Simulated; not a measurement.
# WH (quartet): PBE, BLYP, r2SCAN, B97M-V, PBE0, B3LYP over vertical spin and charge gaps, def2-QZVPP, part 2 of 3


### Step 13. r2SCAN, charge 0, doublet

Input file in.yaml:

```yaml
crystal:
  periodic: [false, false, false]
  atoms:
    - {symbol: W, position_ang: [0.000000, 0.000000, 0.000000]}
    - {symbol: H, position_ang: [0.000000, 0.000000, 1.689971]}
basis:
  gaussian: {orbitals: "def2-QZVPP.json"}
magnetization: {spin_polarized: true, initial_magnetization: 1}
hamiltonian: {xc: {name: r2SCAN}}
```

Command:

```
dft run in.yaml --threads 2 --pin off --events-out ev --progress --plain --max-ram 24576MiB --backend cuda --devices 0, --max-vram 18GiB
```

Log, shortened:

```text
Functional definition: r2SCAN
  name "r2SCAN"
  cite "Furness, Kaplan, Ning, Perdew & Sun, J. Phys. Chem. Lett. 11, 8208 (2020) doi:10.1021/acs.jpclett.0c02405"
  cite "Furness, Kaplan, Ning, Perdew & Sun, J. Phys. Chem. Lett. 11, 9248 (2020) doi:10.1021/acs.jpclett.0c03077"
  parent r2scan
[...]
485 factors; their error is unknown
[...]
mean field -1837.80419196 eV, -67.5380583461 hartree, gradient 5.6e-6 eV, S^2 2.597266; 25 other end points of the search recorded, 0 dependent functions left out
reference -1837.80421158 eV, -67.5380590672 hartree; 8, 7 occupied and 103, 104 virtual orbitals, 485 factors
Total energy: -1837.80421158 eV, -67.5380590672 hartree
```

Wall time 24 s (1 × H100 (card shared with other runs) with 2 threads of AMD EPYC 7R13, shared host); peak host memory 0.8 GiB.

From the report: ⟨S²⟩ of the determinant 2.597 (pure doublet: 0.75). The determinant is far from a pure spin state, so its energy mixes those of several spin states (harmless only where they are near-degenerate, as at dissociation).

From charge 0, quartet: +51.8 kJ/mol.

### Step 14. r2SCAN, charge 0, sextet

Edit in.yaml of step 13 so:

```diff
@@ -7,3 +7,3 @@
   gaussian: {orbitals: "def2-QZVPP.json"}
-magnetization: {spin_polarized: true, initial_magnetization: 1}
+magnetization: {spin_polarized: true, initial_magnetization: 5}
 hamiltonian: {xc: {name: r2SCAN}}
```

The command is unchanged.

Log, shortened:

```text
Functional definition: r2SCAN
  name "r2SCAN"
  cite "Furness, Kaplan, Ning, Perdew & Sun, J. Phys. Chem. Lett. 11, 8208 (2020) doi:10.1021/acs.jpclett.0c02405"
  cite "Furness, Kaplan, Ning, Perdew & Sun, J. Phys. Chem. Lett. 11, 9248 (2020) doi:10.1021/acs.jpclett.0c03077"
  parent r2scan
[...]
485 factors; their error is unknown
[...]
mean field -1839.21813221 eV, -67.5900196918 hartree, gradient 4.4e-5 eV, S^2 8.772836; 0 other end points of the search recorded, 0 dependent functions left out
reference -1839.21815072 eV, -67.5900203723 hartree; 10, 5 occupied and 101, 106 virtual orbitals, 485 factors
Total energy: -1839.21815072 eV, -67.5900203723 hartree
```

Wall time 3.6 s (1 × H100 (card shared with other runs) with 2 threads of AMD EPYC 7R13, shared host); peak host memory 0.8 GiB.

From the report: ⟨S²⟩ of the determinant 8.773 (pure sextet: 8.75).

From charge 0, quartet: -84.7 kJ/mol.

### Step 15. r2SCAN, charge 1, triplet

Edit in.yaml of step 14 so:

```diff
@@ -7,3 +7,4 @@
   gaussian: {orbitals: "def2-QZVPP.json"}
-magnetization: {spin_polarized: true, initial_magnetization: 5}
+total_charge: 1
+magnetization: {spin_polarized: true, initial_magnetization: 2}
 hamiltonian: {xc: {name: r2SCAN}}
```

Same command.

Log, shortened:

```text
Functional definition: r2SCAN
  name "r2SCAN"
  cite "Furness, Kaplan, Ning, Perdew & Sun, J. Phys. Chem. Lett. 11, 8208 (2020) doi:10.1021/acs.jpclett.0c02405"
  cite "Furness, Kaplan, Ning, Perdew & Sun, J. Phys. Chem. Lett. 11, 9248 (2020) doi:10.1021/acs.jpclett.0c03077"
  parent r2scan
[...]
485 factors; their error is unknown
[...]
mean field -1830.01390347 eV, -67.2517705244 hartree, gradient 2.3e-6 eV, S^2 2.998543; 17 other end points of the search recorded, 0 dependent functions left out
reference -1830.01391470 eV, -67.2517709373 hartree; 8, 6 occupied and 103, 105 virtual orbitals, 485 factors
Total energy: -1830.01391470 eV, -67.2517709373 hartree
```

Run time: 23 s. Hardware: 1 × H100 (card shared with other runs) with 2 threads of AMD EPYC 7R13, shared host; peak host memory 0.82 GiB.

From the report: ⟨S²⟩ of the determinant 2.999 (pure triplet: 2.00). The determinant is far from a pure spin state, so its energy mixes those of several spin states (harmless only where they are near-degenerate, as at dissociation).

From charge 0, quartet: +803.4 kJ/mol.

### Step 16. r2SCAN, charge 1, quintet

Edit in.yaml of step 15 so:

```diff
@@ -8,3 +8,3 @@
 total_charge: 1
-magnetization: {spin_polarized: true, initial_magnetization: 2}
+magnetization: {spin_polarized: true, initial_magnetization: 4}
 hamiltonian: {xc: {name: r2SCAN}}
```

Launched as before.

Log, shortened:

```text
Functional definition: r2SCAN
  name "r2SCAN"
  cite "Furness, Kaplan, Ning, Perdew & Sun, J. Phys. Chem. Lett. 11, 8208 (2020) doi:10.1021/acs.jpclett.0c02405"
  cite "Furness, Kaplan, Ning, Perdew & Sun, J. Phys. Chem. Lett. 11, 9248 (2020) doi:10.1021/acs.jpclett.0c03077"
  parent r2scan
[...]
485 factors; their error is unknown
[...]
mean field -1830.81774484 eV, -67.2813111500 hartree, gradient 5.4e-6 eV, S^2 6.023447; 15 other end points of the search recorded, 0 dependent functions left out
reference -1830.81775671 eV, -67.2813115862 hartree; 9, 5 occupied and 102, 106 virtual orbitals, 485 factors
Total energy: -1830.81775671 eV, -67.2813115862 hartree
```

Wall time 25 s (1 × H100 (card shared with other runs) with 2 threads of AMD EPYC 7R13, shared host); peak host memory 0.81 GiB.

From the report: ⟨S²⟩ of the determinant 6.023 (pure quintet: 6.00).

From charge 0, quartet: +725.8 kJ/mol.

### Step 17. B97M-V, charge 0, quartet

Input file in.yaml:

```yaml
crystal:
  periodic: [false, false, false]
  atoms:
    - {symbol: W, position_ang: [0.000000, 0.000000, 0.000000]}
    - {symbol: H, position_ang: [0.000000, 0.000000, 1.689971]}
basis:
  gaussian: {orbitals: "def2-QZVPP.json"}
magnetization: {spin_polarized: true, initial_magnetization: 3}
hamiltonian: {xc: {name: B97M-V}}
```

Launched as before.

Log, shortened:

```text
Functional definition: B97M-V
  name "B97M-V"
  cite "Mardirossian & Head-Gordon, J. Chem. Phys. 142, 074111 (2015) doi:10.1063/1.4907719"
  cite "Becke, J. Chem. Phys. 107, 8554 (1997) doi:10.1063/1.475007"
  cite "Vydrov & Van Voorhis, J. Chem. Phys. 133, 244103 (2010) doi:10.1063/1.3521275"
  # Of w^i u^j: cxij and so on, Table III.
[...]
  gx(w, u) = cx00 + cx01*u + cx02*u^2 + (cx10 + cx11*u)*w
[...]
  gos(w, u) = cos00 + cos01*u + cos03*u^3 + cos10*w + cos32*w^3*u^2
[...]
      + integral(e_c_pw_mod_opposite_spin*gos(b97_w_opposite, b97_u_opposite)) + vv10(b, c)
485 factors; their error is unknown
[...]
mean field -1837.07881616 eV, -67.5114012770 hartree, gradient 1.7e-6 eV, S^2 4.366298; 13 other end points of the search recorded, 0 dependent functions left out
reference -1837.07887006 eV, -67.5114032579 hartree; 9, 6 occupied and 102, 105 virtual orbitals, 485 factors
Total energy: -1837.07887006 eV, -67.5114032579 hartree
```

It took 33 s on 1 × H100 (card shared with other runs) with 2 threads of AMD EPYC 7R13, shared host; peak host memory 0.87 GiB.

From the report: ⟨S²⟩ of the determinant 4.366 (pure quartet: 3.75). The determinant is far from a pure spin state, so its energy mixes those of several spin states (harmless only where they are near-degenerate, as at dissociation).

### Step 18. B97M-V, charge 0, doublet

Edit in.yaml of step 17 so:

```diff
@@ -7,3 +7,3 @@
   gaussian: {orbitals: "def2-QZVPP.json"}
-magnetization: {spin_polarized: true, initial_magnetization: 3}
+magnetization: {spin_polarized: true, initial_magnetization: 1}
 hamiltonian: {xc: {name: B97M-V}}
```

Same command.

Log, shortened:

```text
Functional definition: B97M-V
  name "B97M-V"
  cite "Mardirossian & Head-Gordon, J. Chem. Phys. 142, 074111 (2015) doi:10.1063/1.4907719"
  cite "Becke, J. Chem. Phys. 107, 8554 (1997) doi:10.1063/1.475007"
  cite "Vydrov & Van Voorhis, J. Chem. Phys. 133, 244103 (2010) doi:10.1063/1.3521275"
  # Of w^i u^j: cxij and so on, Table III.
[...]
  gx(w, u) = cx00 + cx01*u + cx02*u^2 + (cx10 + cx11*u)*w
[...]
  gos(w, u) = cos00 + cos01*u + cos03*u^3 + cos10*w + cos32*w^3*u^2
[...]
      + integral(e_c_pw_mod_opposite_spin*gos(b97_w_opposite, b97_u_opposite)) + vv10(b, c)
485 factors; their error is unknown
[...]
mean field -1836.32513801 eV, -67.4837041159 hartree, gradient 2.8e-6 eV, S^2 2.362237; 21 other end points of the search recorded, 0 dependent functions left out
reference -1836.32519173 eV, -67.4837060900 hartree; 8, 7 occupied and 103, 104 virtual orbitals, 485 factors
Total energy: -1836.32519173 eV, -67.4837060900 hartree
```

Wall time 29 s (1 × H100 (card shared with other runs) with 2 threads of AMD EPYC 7R13, shared host); peak host memory 0.86 GiB.

From the report: ⟨S²⟩ of the determinant 2.362 (pure doublet: 0.75). The determinant is far from a pure spin state, so its energy mixes those of several spin states (harmless only where they are near-degenerate, as at dissociation).

From charge 0, quartet: +72.7 kJ/mol.

### Step 19. B97M-V, charge 0, sextet

Edit in.yaml of step 18 so:

```diff
@@ -7,3 +7,3 @@
   gaussian: {orbitals: "def2-QZVPP.json"}
-magnetization: {spin_polarized: true, initial_magnetization: 1}
+magnetization: {spin_polarized: true, initial_magnetization: 5}
 hamiltonian: {xc: {name: B97M-V}}
```

The command is unchanged.

Log, shortened:

```text
Functional definition: B97M-V
  name "B97M-V"
  cite "Mardirossian & Head-Gordon, J. Chem. Phys. 142, 074111 (2015) doi:10.1063/1.4907719"
  cite "Becke, J. Chem. Phys. 107, 8554 (1997) doi:10.1063/1.475007"
  cite "Vydrov & Van Voorhis, J. Chem. Phys. 133, 244103 (2010) doi:10.1063/1.3521275"
  # Of w^i u^j: cxij and so on, Table III.
[...]
  gx(w, u) = cx00 + cx01*u + cx02*u^2 + (cx10 + cx11*u)*w
[...]
  gos(w, u) = cos00 + cos01*u + cos03*u^3 + cos10*w + cos32*w^3*u^2
[...]
      + integral(e_c_pw_mod_opposite_spin*gos(b97_w_opposite, b97_u_opposite)) + vv10(b, c)
485 factors; their error is unknown
[...]
mean field -1838.03363319 eV, -67.5464901557 hartree, gradient 4.5e-5 eV, S^2 8.769811; 0 other end points of the search recorded, 0 dependent functions left out
reference -1838.03369339 eV, -67.5464923681 hartree; 10, 5 occupied and 101, 106 virtual orbitals, 485 factors
Total energy: -1838.03369339 eV, -67.5464923681 hartree
```

Run time: 2.5 s. Hardware: 1 × H100 (card shared with other runs) with 2 threads of AMD EPYC 7R13, shared host; peak host memory 0.86 GiB.

From the report: ⟨S²⟩ of the determinant 8.770 (pure sextet: 8.75).

From charge 0, quartet: -92.1 kJ/mol.

### Step 20. B97M-V, charge 1, triplet

Edit in.yaml of step 19 so:

```diff
@@ -7,3 +7,4 @@
   gaussian: {orbitals: "def2-QZVPP.json"}
-magnetization: {spin_polarized: true, initial_magnetization: 5}
+total_charge: 1
+magnetization: {spin_polarized: true, initial_magnetization: 2}
 hamiltonian: {xc: {name: B97M-V}}
```

Launched as before.

Log, shortened:

```text
Functional definition: B97M-V
  name "B97M-V"
  cite "Mardirossian & Head-Gordon, J. Chem. Phys. 142, 074111 (2015) doi:10.1063/1.4907719"
  cite "Becke, J. Chem. Phys. 107, 8554 (1997) doi:10.1063/1.475007"
  cite "Vydrov & Van Voorhis, J. Chem. Phys. 133, 244103 (2010) doi:10.1063/1.3521275"
  # Of w^i u^j: cxij and so on, Table III.
[...]
  gx(w, u) = cx00 + cx01*u + cx02*u^2 + (cx10 + cx11*u)*w
[...]
  gos(w, u) = cos00 + cos01*u + cos03*u^3 + cos10*w + cos32*w^3*u^2
[...]
      + integral(e_c_pw_mod_opposite_spin*gos(b97_w_opposite, b97_u_opposite)) + vv10(b, c)
485 factors; their error is unknown
[...]
mean field -1828.78293359 eV, -67.2065332158 hartree, gradient 3.5e-6 eV, S^2 2.921751; 32 other end points of the search recorded, 0 dependent functions left out
reference -1828.78298229 eV, -67.2065350056 hartree; 8, 6 occupied and 103, 105 virtual orbitals, 485 factors
Total energy: -1828.78298229 eV, -67.2065350056 hartree
```

It took 29 s on 1 × H100 (card shared with other runs) with 2 threads of AMD EPYC 7R13, shared host; peak host memory 0.88 GiB.

From the report: ⟨S²⟩ of the determinant 2.922 (pure triplet: 2.00). The determinant is far from a pure spin state, so its energy mixes those of several spin states (harmless only where they are near-degenerate, as at dissociation).

From charge 0, quartet: +800.4 kJ/mol.

### Step 21. B97M-V, charge 1, quintet

Edit in.yaml of step 20 so:

```diff
@@ -8,3 +8,3 @@
 total_charge: 1
-magnetization: {spin_polarized: true, initial_magnetization: 2}
+magnetization: {spin_polarized: true, initial_magnetization: 4}
 hamiltonian: {xc: {name: B97M-V}}
```

The command is unchanged.

Log, shortened:

```text
Functional definition: B97M-V
  name "B97M-V"
  cite "Mardirossian & Head-Gordon, J. Chem. Phys. 142, 074111 (2015) doi:10.1063/1.4907719"
  cite "Becke, J. Chem. Phys. 107, 8554 (1997) doi:10.1063/1.475007"
  cite "Vydrov & Van Voorhis, J. Chem. Phys. 133, 244103 (2010) doi:10.1063/1.3521275"
  # Of w^i u^j: cxij and so on, Table III.
[...]
  gx(w, u) = cx00 + cx01*u + cx02*u^2 + (cx10 + cx11*u)*w
[...]
  gos(w, u) = cos00 + cos01*u + cos03*u^3 + cos10*w + cos32*w^3*u^2
[...]
      + integral(e_c_pw_mod_opposite_spin*gos(b97_w_opposite, b97_u_opposite)) + vv10(b, c)
485 factors; their error is unknown
[...]
mean field -1829.80886178 eV, -67.2442353814 hartree, gradient 1.3e-6 eV, S^2 6.021784; 11 other end points of the search recorded, 0 dependent functions left out
reference -1829.80891465 eV, -67.2442373243 hartree; 9, 5 occupied and 102, 106 virtual orbitals, 485 factors
Total energy: -1829.80891465 eV, -67.2442373243 hartree
```

Run time: 12 s. Hardware: 1 × H100 (card shared with other runs) with 2 threads of AMD EPYC 7R13, shared host; peak host memory 0.87 GiB.

From the report: ⟨S²⟩ of the determinant 6.022 (pure quintet: 6.00).

From charge 0, quartet: +701.4 kJ/mol.

### Step 22. PBE0, charge 0, quartet

Input file in.yaml:

```yaml
crystal:
  periodic: [false, false, false]
  atoms:
    - {symbol: W, position_ang: [0.000000, 0.000000, 0.000000]}
    - {symbol: H, position_ang: [0.000000, 0.000000, 1.689971]}
basis:
  gaussian: {orbitals: "def2-QZVPP.json"}
magnetization: {spin_polarized: true, initial_magnetization: 3}
hamiltonian: {xc: {name: PBE0}}
output: {orbitals: {seedname: orbitals}}
```

The command is unchanged.

Log, shortened:

```text
Functional definition: PBE0
  name "PBE0"
  cite "Adamo & Barone, J. Chem. Phys. 110, 6158 (1999) doi:10.1063/1.478522"
  cite "Perdew, Burke & Ernzerhof, Phys. Rev. Lett. 77, 3865 (1996) doi:10.1103/PhysRevLett.77.3865"
  parent pbe
[...]
540 factors; their error is unknown
[...]
mean field -1836.92981587 eV, -67.5059256173 hartree, gradient 4.2e-6 eV, S^2 4.512501; 11 other end points of the search recorded, 0 dependent functions left out
reference -1836.92984374 eV, -67.5059266417 hartree; 9, 6 occupied and 102, 105 virtual orbitals, 540 factors
Total energy: -1836.92984374 eV, -67.5059266417 hartree
```

Wall time 23 s (1 × H100 (card shared with other runs) with 2 threads of AMD EPYC 7R13, shared host); peak host memory 0.79 GiB.

From the report: ⟨S²⟩ of the determinant 4.513 (pure quartet: 3.75). The determinant is far from a pure spin state, so its energy mixes those of several spin states (harmless only where they are near-degenerate, as at dissociation).

(Part 2 of 3 ends here.)
